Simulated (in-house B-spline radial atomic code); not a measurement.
**Ra⁴⁷⁺: excited configurations**

Wanted: excitation energies of Ra⁴⁷⁺ as differences of total energies (ΔSCF).

The numbers are computed with in-house B-spline radial atomic code version 1 (Dirac-Hartree-Fock, average of configuration, Fermi nucleus, basis-set limit), except any that are marked as measured or tabulated.

**1. Starting point**

```
element       : radium (Z = 88)
charge        : +47
electrons     : 41
configuration : [Kr] 4d5
Hamiltonian   : Dirac-Coulomb
nucleus       : Fermi, rms radius 5.721 fm
```

The outer shells:

[Kr] 4d5
```
[Kr] core
4d [↑ ][↑ ][↑ ][↑ ][↑ ]
```

The boxes draw the filling by Hund's rule, which heavy ions in jj coupling don't follow; these runs average over all states of the configuration.

Input settings:

```ini
Z = 88
electrons = 41.0
configuration = [Kr] 4d5
hamiltonian = dirac
method = hf
spin_polarised = False
nucleus = fermi
rms_radius = 5.7211
mass_number = 226
atomic_mass = 226.025408186
speed_of_light = 137.035999084
```

From the earlier run of the reference: total energy -23513.453971 hartree. Levels, eight at most:

```
orbital  occupation  energy (eV)  <r> (bohr)
  3p3/2           4     -6059.24      0.1628
  3d3/2           4     -5535.71      0.1410
  3d5/2           6     -5385.84      0.1459
  4s1/2           2     -3206.70      0.3176
  4p1/2           2     -3051.93      0.3137
  4p3/2           4     -2822.31      0.3385
  4d3/2           2     -2595.09      0.3265
  4d5/2           3     -2548.38      0.3335
```

**2. Configuration [Ar] 3d9 4s2 4p6 4d5 4f1**

The settings differ from step 1 so:

```diff
@@ -2,3 +2,3 @@
 electrons = 41.0
-configuration = [Kr] 4d5
+configuration = [Ar] 3d9 4s2 4p6 4d5 4f1
 hamiltonian = dirac
```

Main fields of the result record, rounded:

```text
{
  "status": "converged",
  "scf [iteration, energy, orbital gradient]": [
    [1, -23250.0677066, 11.6],
    [2, -23394.0458067, 1.43],
    [3, -23397.325716, 0.603],
    [4, -23397.905632, 0.253],
    [5, -23398.0264693, 0.0413],
    [6, -23398.0297043, 0.000349],
    [7, -23398.0297045, 1.01e-05],
    [8, -23398.0297045, 1.04e-07]
  ],
  "energy [hartree]": {"total": -23398.0297045, "kinetic": 28293.9068957, "nuclear": -56253.363754, "coulomb": 4888.26901624, "exact_exchange": -326.841862379},
  "breit [hartree]": {"gaunt": 34.63907, "retardation": -3.610832, "frequency_dependence": -0.8098316},
  "qed [hartree]": {"self_energy": 28.06026, "uehling": -6.548538, "wichmann_kroll": 0.3306793},
  "recoil [hartree]": 0.03460802,
  "total_with_corrections [hartree]": -23345.9342825,
  "orbitals [hartree, bohr; first row names the columns]": [
    ["name", "occ", "eps", "<r>"],
    ["1s1/2", 2.0, -3933.6762, 0.014566],
    ["2s1/2", 2.0, -800.25149, 0.060376],
    ["2p1/2", 2.0, -772.82907, 0.049229],
    ["2p3/2", 4.0, -659.52017, 0.058838],
    ["3s1/2", 2.0, -263.36597, 0.15497],
    ["3p1/2", 2.0, -251.21686, 0.14588],
    ["3p3/2", 4.0, -224.30537, 0.16224],
    ["3d3/2", 3.6, -205.60436, 0.14018],
    ["3d5/2", 5.4, -200.03296, 0.14506],
    ["4s1/2", 2.0, -118.4124, 0.31638],
    ["4p1/2", 2.0, -112.75842, 0.31226],
    ["4p3/2", 4.0, -104.23331, 0.33701],
    ["4d3/2", 2.0, -95.957684, 0.32469],
    ["4d5/2", 3.0, -94.216999, 0.33172],
    ["4f5/2", 0.42857, -84.720243, 0.30041],
    ["4f7/2", 0.57143, -84.205926, 0.30342]
  ],
  "sum_r [bohr^k]": {"-1": 639.346, "1": 7.574298, "2": 2.157012},
  "energy_minus_base [hartree]": 115.424267,
  "energy_minus_base_with_corrections [hartree]": 115.208039
}
```

Wall time 0.88 s (1 thread, shared host).

energy_minus_base is the energy less that of the reference run.

Radial density 4πr²n(r) and radial functions P(r) = rR(r):

```
r (bohr)      4πr²n   3d5/2    4d5/2   4f7/2
 0.00117      22.40  0.0001   0.0000  0.0000
 0.00168      35.74  0.0002   0.0001  0.0000
 0.00242      54.98  0.0006   0.0004  0.0000
 0.00349      79.90  0.0018   0.0011  0.0000
 0.00502      106.8  0.0049   0.0032  0.0000
 0.00722      127.8  0.0133   0.0086  0.0001
  0.0104      133.1  0.0355   0.0229  0.0004
  0.0149      123.0  0.0897   0.0578  0.0016
  0.0215      119.2  0.2191   0.1403  0.0058
  0.0310      144.8  0.4945   0.3134  0.0205
  0.0446      167.3  0.9992   0.6187  0.0662
  0.0641      140.5  1.7413   1.0217  0.1924
  0.0923      130.9  2.4852   1.2658  0.4890
   0.133      145.8  2.6807   0.8304  1.0310
   0.191      82.35  1.9722  -0.5045  1.6826
   0.275      63.34  0.8502  -1.8298  1.9616
   0.396      41.51  0.1752  -1.7296  1.4264
   0.570      4.940  0.0130  -0.6589  0.5326
   0.820    0.06187  0.0002  -0.0826  0.0758
    1.18  3.747e-05  0.0000  -0.0022  0.0026
```

On the record's full grid the radial density has clear maxima near r = 0.010, 0.045, 0.13 bohr.

X-ray form factor of the spherical density:

```
sinθ/λ (1/Å)  f (electrons)
           0         41.000
         0.1         40.842
         0.2         40.372
         0.3         39.609
         0.4         38.581
         0.6         35.882
         0.8         32.627
           1         29.188
         1.4         22.918
         1.8         18.361
         2.5         13.761
           4          8.011
           6          4.880
```

**3. Configuration [Kr] 4d4 6p1**

The settings differ from step 2 so:

```diff
@@ -2,3 +2,3 @@
 electrons = 41.0
-configuration = [Ar] 3d9 4s2 4p6 4d5 4f1
+configuration = [Kr] 4d4 6p1
 hamiltonian = dirac
```

From the record:

```text
{
  "status": "converged",
  "scf [iteration, energy, orbital gradient]": [
    [1, -23312.5859832, 11.4],
    [2, -23455.4061106, 1.59],
    [3, -23458.7034804, 0.672],
    [4, -23459.2873367, 0.282],
    [5, -23459.4083895, 0.046],
    [6, -23459.4117494, 0.000356],
    [7, -23459.4117496, 7.68e-06],
    [8, -23459.4117496, 4.05e-08]
  ],
  "energy [hartree]": {"total": -23459.4117496, "kinetic": 28357.62142, "nuclear": -56385.2773976, "coulomb": 4900.88758159, "exact_exchange": -332.643353542},
  "breit [hartree]": {"gaunt": 34.85152, "retardation": -3.631692, "frequency_dependence": -0.8115862},
  "qed [hartree]": {"self_energy": 28.05702, "uehling": -6.546864, "wichmann_kroll": 0.3306003},
  "recoil [hartree]": 0.03462628,
  "total_with_corrections [hartree]": -23407.1281231,
  "orbitals [hartree, bohr; first row names the columns]": [
    ["name", "occ", "eps", "<r>"],
    ["1s1/2", 2.0, -3932.1528, 0.014566],
    ["2s1/2", 2.0, -798.97993, 0.060402],
    ["2p1/2", 2.0, -771.48918, 0.049252],
    ["2p3/2", 4.0, -658.26391, 0.058877],
    ["3s1/2", 2.0, -263.36694, 0.15532],
    ["3p1/2", 2.0, -251.16533, 0.14626],
    ["3p3/2", 4.0, -224.41474, 0.16267],
    ["3d3/2", 4.0, -205.22176, 0.14083],
    ["3d5/2", 6.0, -199.7006, 0.14575],
    ["4s1/2", 2.0, -119.08402, 0.31663],
    ["4p1/2", 2.0, -113.37859, 0.31257],
    ["4p3/2", 4.0, -104.87029, 0.33718],
    ["4d3/2", 1.6, -96.639563, 0.32486],
    ["4d5/2", 2.4, -94.905234, 0.33181],
    ["6p1/2", 0.33333, -41.482836, 0.85264],
    ["6p3/2", 0.66667, -39.636092, 0.89323]
  ],
  "sum_r [bohr^k]": {"-1": 640.845, "1": 7.978527, "2": 2.824767},
  "energy_minus_base [hartree]": 54.0422217,
  "energy_minus_base_with_corrections [hartree]": 54.0141983
}
```

It took 0.66 s on 1 thread, shared host.

**4. [Ar] 3d10 4s2 4p5 4d5 5s1**

The settings differ from step 3 so:

```diff
@@ -2,3 +2,3 @@
 electrons = 41.0
-configuration = [Kr] 4d4 6p1
+configuration = [Ar] 3d10 4s2 4p5 4d5 5s1
 hamiltonian = dirac
```

From the record:

```text
{
  "status": "converged",
  "scf [iteration, energy, orbital gradient]": [
    [1, -23327.6773172, 12.7],
    [2, -23469.0123548, 1.6],
    [3, -23472.3580591, 0.671],
    [4, -23472.9463954, 0.281],
    [5, -23473.0673413, 0.0464],
    [6, -23473.0708032, 0.000551],
    [7, -23473.0708035, 5.34e-06],
    [8, -23473.0708035, 8.16e-08]
  ],
  "energy [hartree]": {"total": -23473.0708035, "kinetic": 28370.1137802, "nuclear": -56438.322964, "coulomb": 4926.16549062, "exact_exchange": -331.027110278},
  "breit [hartree]": {"gaunt": 34.78504, "retardation": -3.621543, "frequency_dependence": -0.802731},
  "qed [hartree]": {"self_energy": 28.08899, "uehling": -6.557357, "wichmann_kroll": 0.3310701},
  "recoil [hartree]": 0.03465392,
  "total_with_corrections [hartree]": -23420.8126793,
  "orbitals [hartree, bohr; first row names the columns]": [
    ["name", "occ", "eps", "<r>"],
    ["1s1/2", 2.0, -3931.6264, 0.014565],
    ["2s1/2", 2.0, -798.2601, 0.060398],
    ["2p1/2", 2.0, -770.76106, 0.049254],
    ["2p3/2", 4.0, -657.51644, 0.058881],
    ["3s1/2", 2.0, -262.67902, 0.15533],
    ["3p1/2", 2.0, -250.42477, 0.14644],
    ["3p3/2", 4.0, -223.69173, 0.16292],
    ["3d3/2", 4.0, -204.51785, 0.14086],
    ["3d5/2", 6.0, -199.0011, 0.14579],
    ["4s1/2", 2.0, -118.38546, 0.3168],
    ["4p1/2", 1.6667, -112.84632, 0.3127],
    ["4p3/2", 3.3333, -104.36665, 0.33739],
    ["4d3/2", 2.0, -95.970709, 0.32535],
    ["4d5/2", 3.0, -94.243662, 0.3323],
    ["5s1/2", 1.0, -66.109736, 0.54977]
  ],
  "sum_r [bohr^k]": {"-1": 641.448, "1": 7.654134, "2": 2.301848},
  "energy_minus_base [hartree]": 40.3831677,
  "energy_minus_base_with_corrections [hartree]": 40.3296421
}
```

Run time: 0.63 s. Hardware: 1 thread, shared host.

**5. Run with [Ar] 3d9 4s2 4p6 4d5 7g1**

The settings differ from step 4 so:

```diff
@@ -2,3 +2,3 @@
 electrons = 41.0
-configuration = [Ar] 3d10 4s2 4p5 4d5 5s1
+configuration = [Ar] 3d9 4s2 4p6 4d5 7g1
 hamiltonian = dirac
```

From the record:

```text
{
  "status": "converged",
  "scf [iteration, energy, orbital gradient]": [
    [1, -23190.4193248, 11.6],
    [2, -23334.3938064, 1.4],
    [3, -23337.2421248, 0.597],
    [4, -23337.7581156, 0.254],
    [5, -23337.869385, 0.039],
    [6, -23337.8719763, 0.000362],
    [7, -23337.8719764, 8.33e-06],
    [8, -23337.8719764, 1.04e-07]
  ],
  "energy [hartree]": {"total": -23337.8719765, "kinetic": 28235.3600354, "nuclear": -56049.3980505, "coulomb": 4801.24902128, "exact_exchange": -325.08298261},
  "breit [hartree]": {"gaunt": 34.62098, "retardation": -3.605756, "frequency_dependence": -0.8105752},
  "qed [hartree]": {"self_energy": 28.06605, "uehling": -6.549491, "wichmann_kroll": 0.3307276},
  "recoil [hartree]": 0.03462516,
  "total_with_corrections [hartree]": -23285.7854092,
  "orbitals [hartree, bohr; first row names the columns]": [
    ["name", "occ", "eps", "<r>"],
    ["1s1/2", 2.0, -3936.0206, 0.014566],
    ["2s1/2", 2.0, -802.66086, 0.060377],
    ["2p1/2", 2.0, -775.22509, 0.049231],
    ["2p3/2", 4.0, -661.92773, 0.05884],
    ["3s1/2", 2.0, -265.69847, 0.15486],
    ["3p1/2", 2.0, -253.55912, 0.14578],
    ["3p3/2", 4.0, -226.60492, 0.16208],
    ["3d3/2", 3.6, -207.94138, 0.14003],
    ["3d5/2", 5.4, -202.36163, 0.14489],
    ["4s1/2", 2.0, -120.14861, 0.31514],
    ["4p1/2", 2.0, -114.50032, 0.3109],
    ["4p3/2", 4.0, -105.8811, 0.33537],
    ["4d3/2", 2.0, -97.633596, 0.32277],
    ["4d5/2", 3.0, -95.868693, 0.32972],
    ["7g7/2", 0.44444, -24.227268, 1.2723],
    ["7g9/2", 0.55556, -24.195745, 1.2745]
  ],
  "sum_r [bohr^k]": {"-1": 637.0282, "1": 8.521604, "2": 3.876748},
  "energy_minus_base [hartree]": 175.581995,
  "energy_minus_base_with_corrections [hartree]": 175.356912
}
```

Run time: 0.99 s. Hardware: 1 thread, shared host.

**6. Configuration [Ar] 3d10 4s2 4p5 4d5 7g1**

The settings differ from step 5 so:

```diff
@@ -2,3 +2,3 @@
 electrons = 41.0
-configuration = [Ar] 3d9 4s2 4p6 4d5 7g1
+configuration = [Ar] 3d10 4s2 4p5 4d5 7g1
 hamiltonian = dirac
```

From the record:

```text
{
  "status": "converged",
  "scf [iteration, energy, orbital gradient]": [
    [1, -23284.4192952, 12.7],
    [2, -23427.2379318, 1.6],
    [3, -23430.4452342, 0.674],
    [4, -23431.0147709, 0.283],
    [5, -23431.133532, 0.0459],
    [6, -23431.1367497, 0.000589],
    [7, -23431.13675, 6.41e-06],
    [8, -23431.13675, 6.8e-08]
  ],
  "energy [hartree]": {"total": -23431.13675, "kinetic": 28315.8964423, "nuclear": -56299.523516, "coulomb": 4882.78265529, "exact_exchange": -330.292331594},
  "breit [hartree]": {"gaunt": 34.72452, "retardation": -3.613408, "frequency_dependence": -0.8037651},
  "qed [hartree]": {"self_energy": 28.03641, "uehling": -6.545117, "wichmann_kroll": 0.3304836},
  "recoil [hartree]": 0.03460773,
  "total_with_corrections [hartree]": -23378.9730222,
  "orbitals [hartree, bohr; first row names the columns]": [
    ["name", "occ", "eps", "<r>"],
    ["1s1/2", 2.0, -3932.9848, 0.014565],
    ["2s1/2", 2.0, -799.46211, 0.060396],
    ["2p1/2", 2.0, -772.00994, 0.049249],
    ["2p3/2", 4.0, -658.74221, 0.058875],
    ["3s1/2", 2.0, -263.72626, 0.15531],
    ["3p1/2", 2.0, -251.50974, 0.1464],
    ["3p3/2", 4.0, -224.75611, 0.16286],
    ["3d3/2", 4.0, -205.61493, 0.1408],
    ["3d5/2", 6.0, -200.0917, 0.14572],
    ["4s1/2", 2.0, -119.24356, 0.3166],
    ["4p1/2", 1.6667, -113.75145, 0.31237],
    ["4p3/2", 3.3333, -105.24943, 0.33688],
    ["4d3/2", 2.0, -96.876966, 0.32481],
    ["4d5/2", 3.0, -95.143266, 0.33171],
    ["7g7/2", 0.44444, -24.186371, 1.275],
    ["7g9/2", 0.55556, -24.155832, 1.2771]
  ],
  "sum_r [bohr^k]": {"-1": 639.8705, "1": 8.373983, "2": 3.806827},
  "energy_minus_base [hartree]": 82.3172212,
  "energy_minus_base_with_corrections [hartree]": 82.1692992
}
```

It took 0.89 s on 1 thread, shared host.

**7. The excitation energies**

| net move | configuration | energy above the reference (eV) | with Breit, QED, recoil (eV) | largest <r> (bohr) |
| --- | --- | --- | --- | --- |
| 4p → 5s | [Ar] 3d10 4s2 4p5 4d5 5s1 | 1098.88 | 1097.43 | 0.550 |
| 4d → 6p | [Kr] 4d4 6p1 | 1470.56 | 1469.80 | 0.893 |
| 4p → 7g | [Ar] 3d10 4s2 4p5 4d5 7g1 | 2239.97 | 2235.94 | 1.28 |
| 3d → 4f | [Ar] 3d9 4s2 4p6 4d5 4f1 | 3140.85 | 3134.97 | 0.337 |
| 3d → 7g | [Ar] 3d9 4s2 4p6 4d5 7g1 | 4777.83 | 4771.70 | 1.27 |

Quantum defects of the promoted electron, δ = n − ζ/√(−2ε) with ζ = 48 and ε its orbital energy in hartree:

| promotion | δ |
| --- | --- |
| 4p → 5s | 0.826 |
| 4d → 6p | 0.650 |
| 4p → 7g | 0.096 |
| 3d → 7g | 0.102 |

The energies run from 1098.88 eV (4p → 5s) to 4777.83 eV (3d → 7g). 2 of them lie more than 2 % above the ionisation threshold that Koopmans' theorem gives (2548.38 eV), where such states can decay by emitting an electron. Two partly filled shells share a symmetry and can mix in the average, which may lower the energy, for: 3d → 4f; 3d → 7g. These are averages over configurations, without correlation, not spectroscopic levels.
